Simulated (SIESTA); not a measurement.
InPt:

```xyz
2
Lattice="1.5824 0.9136 4.3286 -1.5824 0.9136 4.3286 0.0000 -1.8272 4.3286" Properties=species:S:1:pos:R:3 pbc="T T T"
Pt    0.0000    0.0000    0.0000
In    0.0000    0.0000    6.4930
```

The cell comes from a database or a generator and needn't be the stable form of this composition.

Base run:

| Quantity | Value |
| --- | --- |
| Program | SIESTA 5.4.2 |
| Functional | PBEsol |
| Potentials or basis | PseudoDojo 0.4 standard (PBEsol files) |
| Basis | DZP (energy shift 0.003 Ry; two zetas on semicore shells) |
| Grid cutoff | 800 Ry |
| Energy shift | 0.003 Ry |
| k mesh | 10 × 10 × 10 |
| Occupations | fermi-dirac, width 0.05 eV |
| Spin | no spin polarisation |

Its results: band gap on the k mesh none (metal or under the smearing width); pressure -5.8 GPa.

Question: The run is repeated on the same cell with these changes: functional from PBEsol to LDA; potentials or basis from PseudoDojo 0.4 standard (PBEsol files) to PseudoDojo 0.4 standard (LDA files). What comes out?

Answer: Band gap on the k mesh none (metal or under the smearing width); pressure -9.8 GPa.

Caveats: short orbitals over semicore shells can move pressures by several GPa; spin-orbit coupling is left out, which moves the levels of the heavy elements; the basis of atomic orbitals isn't converged, which shifts pressures, moduli and gaps.

Wall times with 2 atoms in the input: PBEsol band structure, 2.8 min; LDA band structure, 2.8 min. They ran on one thread of AMD EPYC 9R45 (Zen 5). Each time covers all that its run computed. The hosts were shared with other jobs.
